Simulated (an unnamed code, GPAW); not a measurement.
# Sr₂NCl with PBE in single-zeta orbitals from a Python script

These are simulated results from GPAW 26.7.0, not measurements. The cell began as a measured structure and was relaxed with r2SCAN in plane waves (unnamed code). All runs are without spin polarisation.

Space group R-3m (No. 166), trigonal; conventional cell a = 3.889 Å, c = 21.102 Å, 23.03 Å³ an atom. Sr is surrounded by 3 N at 2.61 Å and 3 Cl at 3.13 Å; N is surrounded by 6 Sr at 2.61 Å; Cl is surrounded by 6 Sr at 3.13 Å.

The basis is minimal: single zeta, one radial function for each shell that the log's basis lists. 

The script, run.py:

```python
import json
from ase import Atoms
from gpaw import GPAW, PW, FermiDirac

atoms = Atoms(['Sr', 'Sr', 'N', 'Cl'],
              cell=[[1.94425609, 1.12251678, 7.0339265], [-1.94425609, 1.12251678, 7.0339265], [0.0, -2.24503355, 7.0339265]],
              scaled_positions=[[0.230199006, 0.230199006, 0.230199006], [0.769800994, 0.769800994, 0.769800994], [0.5, 0.5, 0.5], [0.0, 0.0, 0.0]],
              pbc=True)
calc = GPAW(mode='lcao', basis='sz(dzp)', h=0.2, xc='PBE', kpts={'size': (6, 6, 6), 'gamma': True},
            occupations=FermiDirac(0.02), maxiter=100, legacy_gpaw=True, txt='gpaw.txt')
atoms.calc = calc
res = {'energy': atoms.get_potential_energy(force_consistent=True)}
res['electrons'] = calc.get_number_of_electrons()
res['k'] = calc.get_ibz_k_points().tolist()
res['levels'] = [calc.get_eigenvalues(kpt=i).tolist() for i in range(len(res['k']))]
points = [[0.0, 0.0, 0.0], [0.5, 0.5, 0.5], [0.816355, 0.183645, 0.5], [0.5, -0.183645, 0.183645], [0.5, 0.0, 0.0], [0.341823, -0.341823, 0.0], [0.658177, 0.0, 0.341823], [0.5, 0.0, 0.5], [0.0, 0.5, 0.5]]
bands = calc.fixed_density(kpts=points, symmetry='off', txt='bands.txt')
res['points'] = [bands.get_eigenvalues(kpt=i).tolist() for i in range(len(points))]
json.dump(res, open('results.json', 'w'))
print('free energy (eV):', round(res['energy'], 5))
```

Command: `python run.py`.

The log gpaw.txt, trimmed of paths, versions and times, then the last line on the terminal. An iter line gives the energy in eV and the logarithms of the changes of orbitals (plane waves alone) and density (c: converged):

```
___ ___ ___ _ _ _
 |   |   |_  | | | |

 | | | | | . | | | |

 |__ |  _|___|_____|  26.7.0
 |___|_|

Input parameters:
  basis: sz(dzp)
  h: 0.2
  kpts: {gamma: True,
         size: (6, 6, 6)}
  maxiter: 100
  mode: lcao
  occupations: {fixmagmom: False,
                name: fermi-dirac,
                width: 0.02}
  xc: PBE

System changes: positions, numbers, cell, pbc, initial_charges, initial_magmoms

Initialize ...

species:
  Sr:
    name:    Strontium
    Z:       38.0
    valence: 10
    core:    28
    charge:  0.0  # [|e|]
    compensation charges:
      type: gauss
      rc: 0.40  # [Å]
      lmax: 2
    cutoffs:
      filter: 2.39  # [Å]
      core: 1.85  # [Å]
    projectors
    | kind |    occ | energy [eV] | rcut [Å] |

    |------|--------|-------------|----------|

    |   4s |  2.000 |     -40.883 |    1.291 |

    |   5s |  2.000 |      -3.525 |    1.291 |

    |   4p |  6.000 |     -22.826 |    1.291 |

    |    p |        |       4.386 |    1.291 |

    |    d |        |       0.000 |    1.254 |

    LCAO basis set for Sr:
      Name: sz(dzp)
      Number of radial functions: 5
      Number of spherical harmonics: 13
        l=0, rc=4.2969 Bohr: 4s-sz confined orbital
        l=0, rc=11.4688 Bohr: 5s-sz confined orbital
        l=1, rc=5.0781 Bohr: 4p-sz confined orbital
        l=1, rc=14.8281 Bohr: 5p-sz confined orbital
        l=2, rc=11.1875 Bohr: 4d-sz confined orbital
      Number of RI-basis functions 0

  N:
    name:    Nitrogen
    Z:       7.0
    valence: 5
    core:    2
    charge:  0.0  # [|e|]
    compensation charges:
      type: gauss
      rc: 0.18  # [Å]
      lmax: 2
    cutoffs:
      filter: 1.11  # [Å]
      core: 0.96  # [Å]
    projectors
    | kind |    occ | energy [eV] | rcut [Å] |

    |------|--------|-------------|----------|

    |   2s |  2.000 |     -18.583 |    0.603 |

    |   2p |  3.000 |      -7.089 |    0.529 |

    |    s |        |       8.629 |    0.603 |

    |    p |        |      20.123 |    0.529 |

    |    d |        |       0.000 |    0.577 |

    LCAO basis set for N:
      Name: sz(dzp)
      Number of radial functions: 2
      Number of spherical harmonics: 4
        l=0, rc=4.8594 Bohr: 2s-sz confined orbital
        l=1, rc=6.0625 Bohr: 2p-sz confined orbital
      Number of RI-basis functions 0

  Cl:
    name:    Chlorine
    Z:       17.0
    valence: 7
    core:    10
    charge:  0.0  # [|e|]
    compensation charges:
      type: gauss
      rc: 0.25  # [Å]
      lmax: 2
    cutoffs:
      filter: 1.40  # [Å]
      core: 1.49  # [Å]
    projectors
    | kind |    occ | energy [eV] | rcut [Å] |

    |------|--------|-------------|----------|

    |   3s |  2.000 |     -20.689 |    0.794 |

    |   3p |  5.000 |      -8.594 |    0.794 |

    |    s |        |       6.523 |    0.794 |

    |    p |        |      18.617 |    0.794 |

    |    d |        |       0.000 |    0.794 |

    LCAO basis set for Cl:
      Name: sz(dzp)
      Number of radial functions: 2
      Number of spherical harmonics: 4
        l=0, rc=5.1719 Bohr: 3s-sz confined orbital
        l=1, rc=6.2656 Bohr: 3p-sz confined orbital
      Number of RI-basis functions 0

Reference energy: -187030.210916  # eV

Spin-paired calculation

Convergence criteria:
 Maximum [total energy] change in last 3 cyles: 0.0005 eV / valence electron
 Maximum integral of absolute [dens]ity change: 0.0001 electrons / valence electron
 Maximum integral of absolute [eigenst]ate change: 4e-08 eV^2 / valence electron
 Maximum number of scf [iter]ations: 100
 (Square brackets indicate name in SCF output, whereas a 'c' in
 the SCF output indicates the quantity has converged.)

Symmetries present (total): 4

  ( 1  0  0)  ( 0  1  0)  ( 0 -1  0)  (-1  0  0)
  ( 0  1  0)  ( 1  0  0)  (-1  0  0)  ( 0 -1  0)
  ( 0  0  1)  ( 0  0  1)  ( 0  0 -1)  ( 0  0 -1)

216 k-points: 6 x 6 x 6 Monkhorst-Pack grid + [1/12,1/12,1/12]
68 k-points in the irreducible part of the Brillouin zone
       k-points in crystal coordinates                weights
   0:     0.00000000    0.00000000    0.00000000          1/216
   1:     0.00000000    0.00000000    0.16666667          2/216
   2:     0.00000000    0.00000000    0.33333333          2/216
   3:     0.00000000    0.00000000    0.50000000          1/216
   4:     0.16666667   -0.16666667    0.00000000          2/216
   5:     0.16666667   -0.16666667    0.16666667          4/216
   6:     0.16666667   -0.16666667    0.33333333          4/216
   7:     0.16666667   -0.16666667    0.50000000          2/216
   8:     0.16666667    0.00000000   -0.33333333          4/216
   9:     0.16666667    0.00000000   -0.16666667          4/216
          ...
  67:     0.50000000    0.50000000    0.50000000          1/216

Wave functions: LCAO
  Diagonalizer: Serial LAPACK
  Atomic Correction: dense with blas
  Data-type: complex

Occupation numbers: Fermi-Dirac:
  width: 0.0200  # eV

Eigensolver
   LCAO using direct dense diagonalizer

Densities:
  Coarse grid: 16*16*16 grid
  Fine grid: 32*32*32 grid
  Total Charge: 0.000000

Density mixing:
  Method: separate
  Backend: msr1
  Linear mixing parameter: 0.05
  old densities: 10
  Width of damping distribution: 1.1
  Damping of long wavelength oscillations: 20

Hamiltonian:
  XC and Coulomb potentials evaluated on a 32*32*32 grid
  Using the PBE Exchange-Correlation functional
  Interpolation: tri-quintic (5. degree polynomial)
  Poisson solver: FastPoissonSolver using
    Stencil: 12*3+1=37 point O(h^6) finite-difference Laplacian
    FFT axes: [np.int64(0), np.int64(1), np.int64(2)]
    FST axes: []

XC parameters: PBE with 2 nearest neighbor stencil

Total number of cores used: 1

Number of atoms: 4
Number of atomic orbitals: 34
Number of bands in calculation: 18
Number of valence electrons: 32
Bands to converge: occupied
Positions:
   0 Sr     0.000000    0.000000    4.857609    ( 0.0000,  0.0000,  0.0000)
   1 Sr    -0.000000    0.000000   16.244171    ( 0.0000,  0.0000,  0.0000)
   2 N      0.000000    0.000000   10.550890    ( 0.0000,  0.0000,  0.0000)
   3 Cl     0.000000    0.000000    0.000000    ( 0.0000,  0.0000,  0.0000)

Unit cell:
           periodic     x           y           z      points  spacing
  1. axis:    yes    1.944256    1.122517    7.033926    16     0.2078
  2. axis:    yes   -1.944256    1.122517    7.033926    16     0.2078
  3. axis:    yes    0.000000   -2.245034    7.033926    16     0.2078

  Lengths:   7.383515   7.383515   7.383515
  Angles:   30.534766  30.534766  30.534766

Effective grid spacing dv^(1/3) = 0.2823

iter:   1     6.051186        c
iter:   2     6.844077        c -1.09
iter:   3     8.487304        c -1.14
iter:   4     8.482797        c -1.52
iter:   5     8.500242        c -1.71
iter:   6     8.502837        c -2.59
iter:   7     8.503025c       c -2.95
iter:   8     8.503087c       c -3.38
iter:   9     8.503085c       c -4.18c

Converged after 9 iterations.

Energy contributions relative to reference atoms: (reference = -187030.210916)

Kinetic:        +24.347542
Potential:       +5.450542
External:        +0.000000
XC:             -23.278442
Entropy (-ST):   -0.000000
Local:           +1.983443
SIC:             +0.000000
--------------------------
Free energy:     +8.503085
Extrapolated:    +8.503085

Showing only first 2 kpts
 Kpt  Band  Eigenvalues  Occupancy
  0    14      3.96925    2.00000
  0    15      5.37873    2.00000
  0    16      7.93697    0.00000
  0    17      9.96395    0.00000

  1    14      3.97787    2.00000
  1    15      5.62309    2.00000
  1    16      8.70797    0.00000
  1    17      9.12016    0.00000

Fermi level: 7.14137

Gap: 0.701 eV
Transition (v -> c):
  (s=0, k=7, n=15, [0.17, -0.17, 0.50]) -> (s=0, k=64, n=16, [0.50, 0.50, 0.00])
Direct/indirect transitions are different
Direct gap: 0.827 eV
Transition at: (s=0, k=64, n=15, [0.50, 0.50, 0.00])

free energy (eV): 8.50309
```

The gap in the log is over the mesh alone; results.json adds the listed points. PBE in single-zeta orbitals gives a gap of 0.69 eV. On the same cell, plane-wave PBE (unnamed code, 8×8×8 k points and the special points) gives a gap of 1.91 eV and r2SCAN a gap of 2.21 eV; on shared hosts these took about 8.3 and 24 core-seconds on the 4-atom cell. Semilocal gaps usually lie below measured ones.
